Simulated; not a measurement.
# C4H3F3: single points with varied inputs

How do the results and run time of C4H3F3 respond when the settings are drawn wide?

Program: an electronic-structure code, Gaussian basis. Level of theory: the settings change from run to run. These are calculated values, not measurements.

## Step 1: The geometry

An earlier PBE0-D4 in a triple-zeta def2 set relaxation fixed the geometry.

SMILES `FC1=C[C@H](F)[C@H]1F`, 10 atoms, charge 0, spin multiplicity 1.

Atoms are counted from 1 here; the program's logs count them from 0.

Bond lengths: F1–C2 1.311 Å, C2–C3 1.330 Å, C2–C6 1.491 Å, C3–C4 1.503 Å, C3–H8 1.080 Å, C4–F5 1.375 Å, C4–C6 1.552 Å, C4–H9 1.092 Å, C6–F7 1.370 Å, C6–H10 1.092 Å. Angles: F1–C2–C3 134.0°, F1–C2–C6 129.0°, C3–C2–C6 97.0°, C2–C3–C4 91.3°, C2–C3–H8 135.8°, C4–C3–H8 132.8°, C3–C4–F5 115.5°, C3–C4–C6 87.6°, C3–C4–H9 116.7°, F5–C4–C6 114.7°, F5–C4–H9 108.2°, C6–C4–H9 113.1°, C2–C6–C4 83.6°, C2–C6–F7 116.5°, C2–C6–H10 116.6°, C4–C6–F7 116.5°, C4–C6–H10 113.1°, F7–C6–H10 108.9°.

Geometry (Å):

```xyz
10
C4H3F3
F    -0.0616   -0.9351   -2.2180
C    -0.0750   -0.5287   -0.9713
C    -0.2840   -1.1329    0.1947
C     0.0644    0.1210    0.9467
F    -0.9203    0.6089    1.7733
C     0.1722    0.8373   -0.4261
F     1.3824    1.4047   -0.7249
H    -0.5851   -2.1199    0.5127
H     1.0048    0.1152    1.5018
H    -0.6145    1.5783   -0.5858
```

## Step 2: revPBE/aug-pcseg-2

Set apart from the defaults: high accuracy.

in.yaml

```yaml
crystal:
  periodic: [false, false, false]
  atoms:
    - {symbol: F, position_ang: [-0.061633, -0.935100, -2.217988]}
    - {symbol: C, position_ang: [-0.075048, -0.528680, -0.971324]}
    - {symbol: C, position_ang: [-0.284031, -1.132937, 0.194710]}
    - {symbol: C, position_ang: [0.064443, 0.120998, 0.946688]}
    - {symbol: F, position_ang: [-0.920318, 0.608910, 1.773304]}
    - {symbol: C, position_ang: [0.172183, 0.837259, -0.426126]}
    - {symbol: F, position_ang: [1.382409, 1.404669, -0.724937]}
    - {symbol: H, position_ang: [-0.585083, -2.119918, 0.512682]}
    - {symbol: H, position_ang: [1.004836, 0.115161, 1.501824]}
    - {symbol: H, position_ang: [-0.614459, 1.578338, -0.585833]}
basis:
  gaussian: {orbitals: aug-pcseg-2}
hamiltonian: {xc: {name: revPBE}}
accuracy: high
```

Run with:

```
$ dft run in.yaml --threads 4 --pin off --events-out ev --progress --plain --max-ram 10444MiB
```

The log of the run:

```text
Functional definition: revPBE
  name "revPBE"
  cite "Zhang & Yang, Phys. Rev. Lett. 80, 890 (1998) doi:10.1103/PhysRevLett.80.890"
  cite "Perdew, Burke & Ernzerhof, Phys. Rev. Lett. 77, 3865 (1996) doi:10.1103/PhysRevLett.77.3865"
  parameter kappa = 1.245
  parameter beta = 0.06672455060314922
  exchange = pbe_x(kappa = kappa, mu = beta*pi^2/3)
  correlation = pbe_c(beta = beta)
5890 factors; integrals over basis functions are off by at most 3.4e-9 eV
mean field evaluation 1: about -12336.2564 eV, gradient 6.9e1 eV
mean field evaluation 2: about -12318.9102 eV, gradient 1.1e2 eV
mean field evaluation 4: about -12346.5791 eV, gradient 1.2e1 eV
mean field evaluation 8: about -12346.8394 eV, gradient 2.4e-1 eV
mean field evaluation 16: about -12346.8395 eV, gradient 2.3e-5 eV
mean field -12346.83951877 eV, -453.7379833264 hartree, gradient 2.1e-8 eV, S^2 0.000000; 0 other end points of the search recorded, 0 dependent functions left out
reference -12346.83952799 eV, -453.7379836651 hartree; 27, 27 occupied and 364, 364 virtual orbitals, 5890 factors
Total energy: -12346.83952799 eV, -453.7379836651 hartree
```


## Step 3: wB97X/6-31G*

Changes to in.yaml since step 2:

```diff
@@ -14,4 +14,4 @@
 basis:
-  gaussian: {orbitals: aug-pcseg-2}
-hamiltonian: {xc: {name: revPBE}}
-accuracy: high
+  gaussian: {orbitals: "6-31G*"}
+hamiltonian: {xc: {name: wB97X}}
+output: {forces: true}
```

Same command.

The log of the run (excerpt; [...] marks lines left out):

```text
Functional definition: wB97X
  name "wB97X"
  cite "Chai & Head-Gordon, J. Chem. Phys. 128, 084106 (2008) doi:10.1063/1.2834918"
  cite "Becke, J. Chem. Phys. 107, 8554 (1997) doi:10.1063/1.475007"
[...]
  # The coefficients of nought are those of the uniform gas.
[...]
      + exact_x_lr(omega)
[...]
      + integral(e_c_pw_opposite_spin*poly(b97_u_opposite, 1, cos1, cos2, cos3, cos4))
1052 factors; integrals over basis functions are off by at most 9.6e-4 eV
225 factors; integrals over basis functions are off by at most 2.5e-6 eV
[...]
mean field -12342.31990223 eV, -453.5718904819 hartree, gradient 7.5e-5 eV, S^2 0.000000; 0 other end points of the search recorded, 0 dependent functions left out
[...]
reference -12342.31988622 eV, -453.5718898935 hartree; 27, 27 occupied and 84, 84 virtual orbitals, 1052 factors
Total energy: -12342.31988622 eV, -453.5718898935 hartree
Atom 0 at    -0.061633    -0.935100    -2.217988 Å, force    -0.010490    -0.146158    -0.475809 eV/Å
Atom 1 at    -0.075048    -0.528680    -0.971324 Å, force     0.024497    -0.024644     0.293480 eV/Å
Atom 2 at    -0.284031    -1.132937     0.194710 Å, force    -0.023615    -0.022286    -0.041352 eV/Å
Atom 3 at     0.064443     0.120998     0.946688 Å, force     0.084328     0.031974     0.069291 eV/Å
Atom 4 at    -0.920318     0.608910     1.773304 Å, force    -0.140507     0.079343     0.072918 eV/Å
Atom 5 at     0.172183     0.837259    -0.426126 Å, force    -0.127863     0.115440     0.088298 eV/Å
Atom 6 at     1.382409     1.404669    -0.724937 Å, force     0.199700     0.047668    -0.033108 eV/Å
Atom 7 at    -0.585083    -2.119918     0.512682 Å, force    -0.020600    -0.088949     0.030430 eV/Å
Atom 8 at     1.004836     0.115161     1.501824 Å, force     0.082318    -0.007077    -0.013933 eV/Å
Atom 9 at    -0.614459     1.578338    -0.585833 Å, force    -0.067767     0.014689     0.009785 eV/Å
Dipole moment:    -0.056754    -0.208853     0.044008 e Å
```

Hardware: 4 threads of Arm Neoverse V2, shared host.

Largest force 0.498 eV/Å, dipole 1.06 D.

## Step 4: wPBEh/cc-pVTZ

Changes to in.yaml since step 3:

```diff
@@ -14,4 +14,3 @@
 basis:
-  gaussian: {orbitals: "6-31G*"}
-hamiltonian: {xc: {name: wB97X}}
-output: {forces: true}
+  gaussian: {orbitals: cc-pVTZ}
+hamiltonian: {xc: {name: wPBEh}}
```

The command is unchanged.

The log of the run (excerpt; [...] marks lines left out):

```text
Functional definition: wPBEh
  name "wPBEh"
  cite "Heyd, Scuseria & Ernzerhof, J. Chem. Phys. 118, 8207 (2003) doi:10.1063/1.1564060"
  cite "Krukau, Vydrov, Izmaylov & Scuseria, J. Chem. Phys. 125, 224106 (2006) doi:10.1063/1.2404663"
  cite "Heyd & Scuseria, J. Chem. Phys. 120, 7274 (2004) doi:10.1063/1.1668634"
  cite "Ernzerhof & Perdew, J. Chem. Phys. 109, 3313 (1998) doi:10.1063/1.476928"
  cite "Perdew, Burke & Ernzerhof, Phys. Rev. Lett. 77, 3865 (1996) doi:10.1103/PhysRevLett.77.3865"
  parent pbe
[...]
1310 factors; their error is unknown
103 factors; integrals over basis functions are off by at most 2.1e-7 eV
[...]
mean field -12338.54986333 eV, -453.4333441079 hartree, gradient 6.2e-5 eV, S^2 0.000000; 0 other end points of the search recorded, 0 dependent functions left out
reference -12338.54989224 eV, -453.4333451704 hartree; 27, 27 occupied and 225, 225 virtual orbitals, 1310 factors
Total energy: -12338.54989224 eV, -453.4333451704 hartree
```


## Step 5: r2SCAN50/6-31G

This run has coordinates scaled by 0.92, D3(BJ) with three-body dispersion, relativity set to scalar, high accuracy.

in.yaml

```yaml
crystal:
  periodic: [false, false, false]
  atoms:
    - {symbol: F, position_ang: [-0.056702, -0.860292, -2.040549]}
    - {symbol: C, position_ang: [-0.069044, -0.486386, -0.893618]}
    - {symbol: C, position_ang: [-0.261309, -1.042302, 0.179133]}
    - {symbol: C, position_ang: [0.059288, 0.111318, 0.870953]}
    - {symbol: F, position_ang: [-0.846693, 0.560197, 1.631439]}
    - {symbol: C, position_ang: [0.158409, 0.770278, -0.392036]}
    - {symbol: F, position_ang: [1.271817, 1.292295, -0.666942]}
    - {symbol: H, position_ang: [-0.538276, -1.950325, 0.471668]}
    - {symbol: H, position_ang: [0.924449, 0.105948, 1.381678]}
    - {symbol: H, position_ang: [-0.565302, 1.452071, -0.538966]}
basis:
  gaussian: {orbitals: 6-31G}
hamiltonian: {xc: {name: r2SCAN50}, dispersion: d3bjatm, pseudopotentials: {relativity: scalar}}
accuracy: high
output: {forces: true}
```

Same command.

The log of the run (excerpt; [...] marks lines left out):

```text
Functional definition: r2SCAN50
  name "r2SCAN50"
  cite "Bursch, Neugebauer, Ehlert & Grimme, J. Chem. Phys. 156, 134105 (2022) doi:10.1063/5.0086040"
  cite "Furness, Kaplan, Ning, Perdew & Sun, J. Phys. Chem. Lett. 11, 8208 (2020) doi:10.1021/acs.jpclett.0c02405"
  cite "Furness, Kaplan, Ning, Perdew & Sun, J. Phys. Chem. Lett. 11, 9248 (2020) doi:10.1021/acs.jpclett.0c03077"
  parent r2scan
[...]
1730 factors; integrals over basis functions are off by at most 3.5e-9 eV
[...]
mean field -12337.91975994 eV, -453.4101882355 hartree, gradient 9.7e-8 eV, S^2 0.000000; 0 other end points of the search recorded, 0 dependent functions left out
[...]
reference -12337.91976017 eV, -453.4101882437 hartree; 27, 27 occupied and 42, 42 virtual orbitals, 1730 factors
Total energy: -12337.98090870 eV, -453.4124354109 hartree
Relativity: scalar
Atom 0 at    -0.056702    -0.860292    -2.040549 Å, force     0.096556    -2.979094    -9.486316 eV/Å
Atom 1 at    -0.069044    -0.486386    -0.893618 Å, force     0.156947     1.607316    -1.309515 eV/Å
Atom 2 at    -0.261309    -1.042302     0.179133 Å, force    -1.470611    -5.338473     4.201668 eV/Å
Atom 3 at     0.059288     0.111318     0.870953 Å, force     2.818284    -0.254494     0.701698 eV/Å
Atom 4 at    -0.846693     0.560197     1.631439 Å, force    -5.960843     3.034184     5.270182 eV/Å
Atom 5 at     0.158409     0.770278    -0.392036 Å, force    -2.731938     1.316364     0.220425 eV/Å
Atom 6 at     1.271817     1.292295    -0.666942 Å, force     7.604494     3.736555    -1.963338 eV/Å
Atom 7 at    -0.538276    -1.950325     0.471668 Å, force    -1.007071    -3.380362     1.130669 eV/Å
Atom 8 at     0.924449     0.105948     1.381678 Å, force     3.331302    -0.070160     1.640622 eV/Å
Atom 9 at    -0.565302     1.452071    -0.538966 Å, force    -2.837120     2.328165    -0.406095 eV/Å
Dipole moment:    -0.059502    -0.204916     0.054087 e Å
```


Largest force 9.944 eV/Å, dipole 1.06 D.

## Step 6: r2SCANh/def2-TZVP

Set apart from the defaults: atoms shaken by 0.08 Å, D3(BJ) with three-body dispersion, high accuracy.

in.yaml

```yaml
crystal:
  periodic: [false, false, false]
  atoms:
    - {symbol: F, position_ang: [-0.084180, -0.880827, -2.301398]}
    - {symbol: C, position_ang: [-0.092029, -0.502940, -0.929246]}
    - {symbol: C, position_ang: [-0.335178, -1.096294, 0.273627]}
    - {symbol: C, position_ang: [0.032221, 0.156197, 1.051835]}
    - {symbol: F, position_ang: [-1.020756, 0.726497, 1.820198]}
    - {symbol: C, position_ang: [0.113305, 0.752464, -0.397181]}
    - {symbol: F, position_ang: [1.416057, 1.385868, -0.645446]}
    - {symbol: H, position_ang: [-0.508545, -2.221565, 0.642274]}
    - {symbol: H, position_ang: [1.001617, 0.017724, 1.488612]}
    - {symbol: H, position_ang: [-0.504909, 1.559887, -0.624538]}
basis:
  gaussian: {orbitals: def2-TZVP}
hamiltonian: {xc: {name: r2SCANh}, dispersion: d3bjatm}
accuracy: high
```

Launched as before.

The log of the run (excerpt; [...] marks lines left out):

```text
Functional definition: r2SCANh
  name "r2SCANh"
  cite "Bursch, Neugebauer, Ehlert & Grimme, J. Chem. Phys. 156, 134105 (2022) doi:10.1063/5.0086040"
  cite "Furness, Kaplan, Ning, Perdew & Sun, J. Phys. Chem. Lett. 11, 8208 (2020) doi:10.1021/acs.jpclett.0c02405"
  cite "Furness, Kaplan, Ning, Perdew & Sun, J. Phys. Chem. Lett. 11, 9248 (2020) doi:10.1021/acs.jpclett.0c03077"
  parent r2scan
[...]
4175 factors; integrals over basis functions are off by at most 6.2e-9 eV
[...]
mean field -12343.06158297 eV, -453.5991467464 hartree, gradient 5.1e-8 eV, S^2 0.000000; 0 other end points of the search recorded, 0 dependent functions left out
reference -12343.06158363 eV, -453.5991467706 hartree; 27, 27 occupied and 208, 208 virtual orbitals, 4175 factors
Total energy: -12343.11338331 eV, -453.6010503741 hartree
```


(Part 1 of 2 ends here.)
